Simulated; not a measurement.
# MoS2 (R3m): how far a G0W0 gap depends on its settings, part 2 of 2

unnamed code, plane waves. The steps go on from the part before.

## (5) Starting from HSE06

input.yaml

```yaml
crystal:
  lattice:
    - [1.5875903429, 0.9165957119, 6.1939280739]
    - [-1.5875903429, 0.9165957119, 6.1939280739]
    - [0.0, -1.8331914237, 6.1939280739]
  atoms:
    - { symbol: Mo, position: [9.65174e-05, 9.65174e-05, 9.65174e-05] }
    - { symbol: S, position: [0.2497906778, 0.2497906778, 0.2497906778] }
    - { symbol: S, position: [0.4171128049, 0.4171128049, 0.4171128049] }
kpoints:
  mp_grid: { grid: [6, 6, 6] }
hamiltonian:
  xc: hse06
scf:
  occupations: { method: fixed }
gw:
  n_empty_bands: 203
  ecut_chi: 140
  qp_bands: [v2, c2]
  qp_kpoints: band_edges
  screening: { model: contour_deformation }
```

On the command line:

```sh
dft run input.yaml --threads 2 --pin off --max-ram 3686MiB --backend cpu --events-out ev --progress --plain --runs-dir out
```

What it wrote:

```text
Warning: RAYON_NUM_THREADS=2 ignored (pool sized by the plan → 2); use --threads N
Engine: dft, aarch64-unknown-linux-gnu
Pseudopotentials: kind: paw
Pseudopotential: Mo, paw, valence charge 14, recommended cutoff 420 eV (normal), Mo.paw
Pseudopotential: S, paw, valence charge 6, recommended cutoff 420 eV (normal), S.paw
Functional definition: HSE06
  parameter a = 0.25
  parameter omega = 0.11/bohr
  exchange = pbe_x - a*pbe_x_sr(omega) + a*exact_x_sr(omega)
  correlation = pbe_c
davidson cushion auto → on  (no smearing: the cushion is to keep the highest requested band from converging to the state above it; pin scf.eigensolver.cushion to override)
Crystal: 3 atoms, lattice volume = 54.080 Å³
Basis set: ecut = 420 eV, 1035 PW (Γ)
Bands: 17, of which v1, the nominal top of the filled ones, is band 13 counted from 1 (12 counted from 0)
Symmetry: 6 space group operations
Space group: R3m (ITA 160), of the structure as read, at distance tolerance 3.8e-5 Å
k-points: 32 of 216 (time reversal used)
Non-local potential: Mo, projectors of the file, l = 0: 3, l = 1: 2, l = 2: 2, l = 3: 1
Non-local potential: S, projectors of the file, l = 0: 2, l = 1: 2, l = 2: 2
PAW form: soft (Blöchl's): semilocal exchange-correlation on the pseudo side does not see the compensation charge
PAW frozen core: Mo, regenerated for the run's functional, and the local potential with it (the file was generated under x = pbe(κ = 0.804, μ = 0.2195149727645171), c = pbe(β = 0.06672455060314922))
PAW frozen core: S, regenerated for the run's functional, and the local potential with it (the file was generated under x = pbe(κ = 0.804, μ = 0.2195149727645171), c = pbe(β = 0.06672455060314922))
PAW one-centre angular grid: Mo, 590 points (default); XC on 64 Gauss nodes
PAW one-centre angular grid: S, 110 points (default); XC on 64 Gauss nodes
Initial density: superposition of atomic densities (neutral atoms: chi_scale 0, normalization atom), corrected by the library's trained network
Initial wavefunctions: pseudopotential atomic-orbital guess
Functional: x = pbe(κ = 0.804, μ = 0.2195149727645171), c = pbe(β = 0.06672455060314922), warm-up for x = pbe(κ = 0.804, μ = 0.2195149727645171) + 0.25 (exact − pbe) at short range (hse, ω = 0.20786987370883472 Å⁻¹), c = pbe(β = 0.06672455060314922); HSE06 as pw.x's `hse` composes it (authors' and Libxc's form: `xc: wpbeh`)
SCF iter   1: F=—  HF=-6762.767496 eV  |F-HF|=—  |Δ(HF+E_count)|=         —  Δρ=5.46e-3  dr2=3.84e-3  ethr=1.77e-3  ⟨swp⟩=5.3  Hψ=2348  notcnv=0
preconditioner: auto → none  [insulator: Δε(μ)=0.956 eV  Ē_g=8.133 eV  n_scr=16 (ndim 8)  ℏωp=21.4 eV  f_vac=0.017]
SCF iter   2: F=—  HF=-6762.772637 eV  |F-HF|=—  |Δ(HF+E_count)|=   5.14e-3  Δρ=2.91e-3  dr2=1.96e-3  ethr=1.48e-5  ⟨swp⟩=4.0  Hψ=1766  notcnv=0
SCF iter   3: F=—  HF=-6762.775553 eV  |F-HF|=—  |Δ(HF+E_count)|=   2.92e-3  Δρ=2.59e-3  dr2=9.82e-3  ethr=7.52e-6  ⟨swp⟩=4.0  Hψ=1644  notcnv=0  recentre
iter 4 solved again at ethr=2.11e-7 eV; its pass at ethr=7.52e-6 eV (dr2=5.50e-5 eV) is discarded
SCF iter   4: F=-6762.774517 eV  HF=-6762.774541 eV  |F-HF|=2.40e-5  |Δ(HF+E_count)|=   1.01e-3  Δρ=3.10e-4  dr2=5.55e-5  ethr=2.11e-7  ⟨swp⟩=3.0  Hψ=2798  notcnv=0
SCF 1 stopped early in 4 iterations: F = -6762.774517 eV  dr2 = 5.55e-5
Initial density: handed on by an earlier stage of this run
Initial wavefunctions: those handed on with the density
Functional: x = pbe(κ = 0.804, μ = 0.2195149727645171) + 0.25 (exact − pbe) at short range (hse, ω = 0.20786987370883472 Å⁻¹), c = pbe(β = 0.06672455060314922); HSE06 as pw.x's `hse` composes it (authors' and Libxc's form: `xc: wpbeh`)
Exchange kernel: α = 0.2500, screened, ω = 0.2079 Å⁻¹, Wigner–Seitz truncation, v(0) = 1044.4313 eV·Å³, q-mesh 6×6×6, nearest image of the exchange supercell L = 19.05 Å, pair-density grid 27×27×27, without the augmentation charges, whose exchange is taken in its separable form by FFT convolution over the k-point mesh (sized by the pseudopotential files, 24×24×40 at the most), smooth part of the exact exchange by density-matrix convolution
Frozen-core exchange: fock
SCF iter   1: F=—  HF=-6765.816322 eV  |F-HF|=—  |Δ(HF+E_count)|=         —  Δρ=1.19e-2  dr2=1.57e-1  ethr=2.13e-6  ⟨swp⟩=6.3  Hψ=2693  notcnv=0
preconditioner: auto → none  [insulator: Δε(μ)=1.464 eV  Ē_g=9.635 eV  n_scr=16 (ndim 8)  ℏωp=21.4 eV  f_vac=0.018]
SCF iter   2: F=—  HF=-6765.854471 eV  |F-HF|=—  |Δ(HF+E_count)|=   3.81e-2  Δρ=1.57e-2  dr2=4.32e-1  ethr=2.13e-6  ⟨swp⟩=5.4  Hψ=2555  notcnv=0  recentre
SCF iter   3: F=—  HF=-6765.787846 eV  |F-HF|=—  |Δ(HF+E_count)|=   6.66e-2  Δρ=3.69e-3  dr2=1.03e-2  ethr=2.13e-6  ⟨swp⟩=5.0  Hψ=2451  notcnv=0
SCF iter   4: F=—  HF=-6765.793002 eV  |F-HF|=—  |Δ(HF+E_count)|=   5.16e-3  Δρ=1.75e-3  dr2=2.14e-3  ethr=2.13e-6  ⟨swp⟩=3.8  Hψ=1795  notcnv=0
SCF iter   5: F=—  HF=-6765.792557 eV  |F-HF|=—  |Δ(HF+E_count)|=   4.45e-4  Δρ=4.89e-4  dr2=1.18e-4  ethr=2.13e-6  ⟨swp⟩=3.0  Hψ=1593  notcnv=0
SCF iter   6: F=—  HF=-6765.792899 eV  |F-HF|=—  |Δ(HF+E_count)|=   3.42e-4  Δρ=4.17e-4  dr2=2.60e-4  ethr=2.14e-7  ⟨swp⟩=3.3  Hψ=1658  notcnv=0
SCF iter   7: F=—  HF=-6765.792864 eV  |F-HF|=—  |Δ(HF+E_count)|=   3.55e-5  Δρ=1.54e-4  dr2=5.86e-5  ethr=2.14e-7  ⟨swp⟩=3.9  Hψ=1611  notcnv=0
SCF iter   8: F=-6765.792852 eV  HF=-6765.792852 eV  |F-HF|=1.41e-7  |Δ(HF+E_count)|=   1.21e-5  Δρ=2.49e-5  dr2=8.44e-7  ethr=2.04e-7  ⟨swp⟩=3.0  Hψ=1334  notcnv=0
SCF 2 stopped early in 8 iterations: F = -6765.792852 eV  dr2 = 8.44e-7
hybrid outer 1: dexx = +8.902e-3 eV, tail = 1.20e-5 eV
Exchange kernel: α = 0.2500, screened, ω = 0.2079 Å⁻¹, Wigner–Seitz truncation, v(0) = 1044.4313 eV·Å³, q-mesh 6×6×6, nearest image of the exchange supercell L = 19.05 Å, pair-density grid 27×27×27, without the augmentation charges, whose exchange is taken in its separable form by FFT convolution over the k-point mesh (sized by the pseudopotential files, 24×24×40 at the most), smooth part of the exact exchange by density-matrix convolution
Frozen-core exchange: fock
SCF iter   1: F=—  HF=-6765.792820 eV  |F-HF|=—  |Δ(HF+E_count)|=         —  Δρ=4.20e-5  dr2=6.69e-7  ethr=2.30e-7  ⟨swp⟩=3.0  Hψ=1331  notcnv=0
preconditioner: auto → none  [insulator: Δε(μ)=1.427 eV  Ē_g=9.536 eV  n_scr=16 (ndim 8)  ℏωp=21.4 eV  f_vac=0.019]
iter 2 solved again at ethr=1.14e-10 eV; its pass at ethr=1.82e-9 eV (dr2=2.96e-8 eV) is discarded
SCF iter   2: F=-6765.792820 eV  HF=-6765.792820 eV  |F-HF|=3.72e-9  |Δ(HF+E_count)|=   7.69e-8  Δρ=1.60e-5  dr2=5.06e-8  ethr=1.14e-10  ⟨swp⟩=2.0  Hψ=2761  notcnv=0
SCF 3 converged in 2 iterations: F = -6765.792820 eV  dr2 = 5.06e-8
hybrid outer 2: dexx = +2.150e-7 eV, tail = 1.12e-7 eV, Δε = 9.22e-4 eV (about 8.90e-5 eV left of the loop's levels)
NSCF: frozen V_eff on 32 k-points
Exchange-term sweep: 0 of 32 (spin, k) points
Exchange-term sweep: 2 of 32 (spin, k) points
Exchange-term sweep: 4 of 32 (spin, k) points
Exchange-term sweep: 5 of 32 (spin, k) points
Exchange-term sweep: 7 of 32 (spin, k) points
Exchange-term sweep: 8 of 32 (spin, k) points
Exchange-term sweep: 10 of 32 (spin, k) points
Exchange-term sweep: 12 of 32 (spin, k) points
Exchange-term sweep: 13 of 32 (spin, k) points
Exchange-term sweep: 15 of 32 (spin, k) points
Exchange-term sweep: 16 of 32 (spin, k) points
Exchange-term sweep: 18 of 32 (spin, k) points
Exchange-term sweep: 20 of 32 (spin, k) points
Exchange-term sweep: 21 of 32 (spin, k) points
Exchange-term sweep: 23 of 32 (spin, k) points
Exchange-term sweep: 24 of 32 (spin, k) points
Exchange-term sweep: 26 of 32 (spin, k) points
Exchange-term sweep: 28 of 32 (spin, k) points
Exchange-term sweep: 29 of 32 (spin, k) points
Exchange-term sweep: 31 of 32 (spin, k) points
Exchange-term sweep: 32 of 32 (spin, k) points
G₀W₀ screening: q 1/32
G₀W₀ screening: q 2/32 (q-point 6)
G₀W₀ screening: q 3/32 (q-point 7)
G₀W₀ screening: q 4/32 (q-point 8)
G₀W₀ screening: q 5/32 (q-point 11)
G₀W₀ screening: q 6/32 (q-point 20)
G₀W₀ screening: q 7/32 (q-point 21)
G₀W₀ screening: q 8/32 (q-point 22)
G₀W₀ screening: q 9/32 (q-point 24)
G₀W₀ screening: q 10/32 (q-point 2)
G₀W₀ screening: q 11/32 (q-point 3)
G₀W₀ screening: q 12/32 (q-point 5)
G₀W₀ screening: q 13/32 (q-point 9)
G₀W₀ screening: q 14/32 (q-point 10)
G₀W₀ screening: q 15/32 (q-point 12)
G₀W₀ screening: q 16/32 (q-point 15)
G₀W₀ screening: q 17/32 (q-point 16)
G₀W₀ screening: q 18/32 (q-point 17)
G₀W₀ screening: q 19/32 (q-point 18)
G₀W₀ screening: q 20/32 (q-point 19)
G₀W₀ screening: q 21/32 (q-point 23)
G₀W₀ screening: q 22/32 (q-point 25)
G₀W₀ screening: q 23/32 (q-point 26)
G₀W₀ screening: q 24/32 (q-point 28)
G₀W₀ screening: q 25/32 (q-point 29)
G₀W₀ screening: q 26/32 (q-point 30)
G₀W₀ screening: q 27/32 (q-point 31)
G₀W₀ screening: q 28/32 (q-point 4)
G₀W₀ screening: q 29/32 (q-point 13)
G₀W₀ screening: q 30/32 (q-point 14)
G₀W₀ screening: q 31/32 (q-point 27)
G₀W₀ screening: q 32/32
G₀W₀ self-energy: k 1/13
G₀W₀ self-energy: k 2/13
G₀W₀ self-energy: k 3/13
G₀W₀ self-energy: k 4/13
G₀W₀ self-energy: k 5/13
G₀W₀ self-energy: k 6/13
G₀W₀ self-energy: k 7/13
G₀W₀ self-energy: k 8/13
G₀W₀ self-energy: k 9/13
G₀W₀ self-energy: k 10/13
G₀W₀ self-energy: k 11/13
G₀W₀ self-energy: k 12/13
G₀W₀ self-energy: k 13/13
NSCF: frozen V_eff on 1 k-points
NSCF: frozen V_eff on 1 k-points
```

Run time: 23 min. Hardware: 2 threads of Arm Neoverse V1, shared host.

Time ran out before the end; no value is taken from it.

## (6) All runs side by side

What follows sums up all 2 parts.

| start | potentials | frequencies | empty bands | cutoff (eV) | mesh | Kohn-Sham gap (eV) | G0W0 gap (eV) |
| --- | --- | --- | --- | --- | --- | --- | --- |
| PBE | PAW | full | 87 | 80 | 6×6×6 | 0.95 | 1.25 |
| PBE | PAW | full | 203 | 140 | 6×6×6 | 0.95 | 1.30 |

Gaps are those on each run's own mesh. Runs that failed or were set aside have no row.

**Reading.** With bands and cutoff raised together, from 87 bands at 80 eV to 203 at 140 eV, the gap moves by +0.05 eV; the steps shown don't fix a limit.
